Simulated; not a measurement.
# SiGeH₃+ (triplet): one geometry, many settings

What do other methods and options give for SiGeH₃+ (triplet) at this geometry, and how long do they take?

Program: an electronic-structure code, Gaussian basis. Level of theory: the settings change from run to run. These are calculated values, not measurements.

21 further runs of the same task are left out: 9 that didn't finish, 12 set aside as unsound or not needed.

## 1. The geometry

The geometry is a PBE0/def2-TZVP stationary point (not a proven minimum) of the parent state, kept for this charge and spin. No spin-orbit coupling is included. The filled d shell of Ge may be among the frozen orbitals whatever the setting's name suggests; the logs give the count.

5 atoms, charge 1, spin multiplicity 3.

Atoms are counted from 1 here; the program's logs count them from 0.

Bond lengths: Si1–Ge2 2.420 Å, Ge2–H3 1.550 Å, Ge2–H4 1.543 Å, Ge2–H5 1.543 Å. Angles: Si1–Ge2–H3 102.9°, Si1–Ge2–H4 116.0°, Si1–Ge2–H5 116.0°, H3–Ge2–H4 106.8°, H3–Ge2–H5 106.8°, H4–Ge2–H5 107.6°.

Geometry (Å):

```xyz
5

Si    0.0063    0.0000    1.7815
Ge    0.0015    0.0000   -0.6387
H    -1.5105    0.0000   -0.9813
H     0.6125    1.2449   -1.3153
H     0.6125   -1.2449   -1.3153
```

## 2. BCCD(T) on UHF/cc-pVDZ

The input, in.yaml:

```yaml
crystal:
  periodic: [false, false, false]
  atoms:
    - {symbol: Si, position_ang: [0.006312, -0.000001, 1.781521]}
    - {symbol: Ge, position_ang: [0.001520, 0.000000, -0.638687]}
    - {symbol: H, position_ang: [-1.510450, -0.000015, -0.981329]}
    - {symbol: H, position_ang: [0.612502, 1.244920, -1.315333]}
    - {symbol: H, position_ang: [0.612528, -1.244907, -1.315334]}
basis:
  gaussian: {orbitals: cc-pVDZ}
total_charge: 1
magnetization: {spin_polarized: true, initial_magnetization: 2}
correlation: {method: bccd_t, electrons: outside_noble_gas, diis_vectors: 12}
accuracy: high
scf: {lower_state_search: light}
```

Started as:

```bash
> dft run in.yaml --threads 1 --pin off --events-out ev --progress --plain --max-ram 2393MiB
```

The program printed, cut to the lines that bear on the results:

```text
Functional definition: HF
  name "HF"
  cite "Fock, Z. Phys. 61, 126 (1930) doi:10.1007/BF01340294"
  parent pbe
[...]
1306 factors; integrals over basis functions are off by at most 4.7e-9 eV
[...]
mean field -64372.41374576 eV, -2365.6425719674 hartree, gradient 2.3e-8 eV, S^2 2.014624; 12 other end points of the search recorded, 0 dependent functions left out
determinant -64372.41374576 eV, -2365.6425719674 hartree, with singles and doubles -64377.24262401 eV, -2365.8200299701 hartree
determinant -64372.35222484 eV, -2365.6403111154 hartree, with singles and doubles -64377.17628977 eV, -2365.8175922316 hartree
determinant -64370.15692857 eV, -2365.5596354656 hartree, with singles and doubles -64374.85560596 eV, -2365.7323086745 hartree
determinant -64369.19477868 eV, -2365.5242771093 hartree, with singles and doubles -64374.13231336 eV, -2365.7057281617 hartree
determinant -64369.15309078 eV, -2365.5227451070 hartree, with singles and doubles -64374.11191650 eV, -2365.7049785912 hartree
determinant -64369.12749770 eV, -2365.5218045787 hartree, with singles and doubles -64373.93020781 eV, -2365.6983009199 hartree
determinant -64368.92619912 eV, -2365.5144069924 hartree, with singles and doubles -64373.89520633 eV, -2365.6970146394 hartree
determinant -64372.41374576 eV, -2365.6425719674 hartree, with singles and doubles -64377.24289923 eV, -2365.8200400841 hartree
determinant -64372.35222484 eV, -2365.6403111154 hartree, with singles and doubles -64377.17660261 eV, -2365.8176037285 hartree
19 core orbitals not correlated: weight in the atoms' cores, before any rotation towards them, 1.000 or more for the frozen orbitals, at most 0.000 for the correlated occupied ones
reference -64372.41374576 eV, -2365.6425719674 hartree; 6, 4 occupied and 35, 37 virtual orbitals, 1306 factors
second order -3.72277915 eV of doubles, -0.00000000 eV of singles
cycle   1  -4.82667094 eV  change    2.5e-3 eV  update   6.1e-3
[...]
cycle  24  -4.82417492 eV  change  -1.4e-10 eV  update   1.0e-9
perturbative correction -0.13267259 eV, -0.0048756277 hartree
Total energy: -64377.37059327 eV, -2365.8247327535 hartree
```

It took 50 s on 1 thread of Intel Xeon Platinum 8259CL at 2.50GHz, shared host; peak memory 0.28 GiB.

From the report: ⟨S²⟩ of the determinant 2.015 (pure triplet: 2.00); correlation -4.9568 eV; largest double amplitude 0.07.

## 3. CISD/cc-pVDZ

Edit in.yaml of step 2 so:

```diff
@@ -11,5 +11,3 @@
 total_charge: 1
-magnetization: {spin_polarized: true, initial_magnetization: 2}
-correlation: {method: bccd_t, electrons: outside_noble_gas, diis_vectors: 12}
-accuracy: high
-scf: {lower_state_search: light}
+magnetization: {spin_polarized: false, initial_magnetization: 2}
+correlation: {active_space: {ras: {orbitals: [9, 2, 35], electrons: 20, max_holes: 2, max_particles: 2}, fixed_orbitals: true}}
```

Same command.

The program printed:

```text
Functional definition: HF
  name "HF"
  cite "Fock, Z. Phys. 61, 126 (1930) doi:10.1007/BF01340294"
  parent pbe
  exchange = exact_x
  correlation = 0
640 factors; integrals over basis functions are off by at most 1.0e-3 eV
mean field evaluation 1: about -64370.7631 eV, gradient 1.1e1 eV
mean field evaluation 2: about -64370.7706 eV, gradient 1.1e1 eV
mean field evaluation 4: about -64372.2406 eV, gradient 1.5e0 eV
mean field evaluation 8: about -64372.2986 eV, gradient 1.6e-1 eV
mean field evaluation 16: about -64372.2371 eV, gradient 1.3e-2 eV
mean field evaluation 32: about -64372.2962 eV, gradient 5.6e-1 eV
mean field -64372.30043029 eV, -2365.6384077007 hartree, gradient 3.9e-6 eV, S^2 2.000000; 6 other end points of the search recorded, 0 dependent functions left out
reference -64372.30043029 eV, -2365.6384077007 hartree; 25, 23 occupied and 35, 37 virtual orbitals, 640 factors
state -64377.35092538 eV, -2365.8240099722 hartree
Total energy: -64377.35092538 eV, -2365.8240099722 hartree
```

Run time: 60 s. Hardware: 1 thread of Intel Xeon Platinum 8259CL at 2.50GHz, shared host; peak memory 0.29 GiB.

From the report: 420,048 determinants.

## 4. CASSCF(4,9)/6-31G

Edit in.yaml of step 3 so:

```diff
@@ -9,5 +9,6 @@
 basis:
-  gaussian: {orbitals: cc-pVDZ}
+  gaussian: {orbitals: 6-31G}
 total_charge: 1
 magnetization: {spin_polarized: false, initial_magnetization: 2}
-correlation: {active_space: {ras: {orbitals: [9, 2, 35], electrons: 20, max_holes: 2, max_particles: 2}, fixed_orbitals: true}}
+correlation: {active_space: {window: {electrons: 4, orbitals: 9}}}
+accuracy: high
```

The command is unchanged.

The program printed, cut to the lines that bear on the results:

```text
Functional definition: HF
  name "HF"
  cite "Fock, Z. Phys. 61, 126 (1930) doi:10.1007/BF01340294"
  parent pbe
[...]
926 factors; integrals over basis functions are off by at most 4.7e-9 eV
[...]
mean field -64362.82932671 eV, -2365.2903510638 hartree, gradient 2.9e-8 eV, S^2 2.000000; 6 other end points of the search recorded, 0 dependent functions left out
reference -64362.82932671 eV, -2365.2903510638 hartree; 25, 23 occupied and 23, 25 virtual orbitals, 926 factors
state -64363.57261989 eV, -2365.3176665846 hartree
[...]
Total energy: -64363.57261989 eV, -2365.3176665846 hartree
```

Run time: 83 s. Hardware: 1 thread of Intel Xeon Platinum 8259CL at 2.50GHz, shared host.

From the report: 1,296 determinants; active occupations 1.95, 1.00, 0.99, 0.03, 0.02, 0.00, 0.00, 0.00, 0.00.

## 5. The runs in one table

Where basis and cores are those of an earlier UCCSDT(Q)/cc-pVDZ run (-64377.4102 eV), and the state is the same kind, the miss against it is given.

```
                 level         correlated  functions  energy (eV)  from UCCSDT(Q) (meV)  time
BCCD(T) on UHF/cc-pVDZ  outside noble gas         60  -64377.3706                  39.6  50 s
          CISD/cc-pVDZ            valence         60  -64377.3509                        60 s
     CASSCF(4,9)/6-31G                            48  -64363.5726                        83 s
```

## 6. Outcome

| quantity | value |
| --- | --- |
| runs | 3 |
| quickest | BCCD(T) on UHF/cc-pVDZ, 50 s |
| slowest | CASSCF(4,9)/6-31G, 83 s |

**Reading.** Total energies in different bases, with other cores or another treatment of relativity can't be set against each other. The times lie within a factor of two.
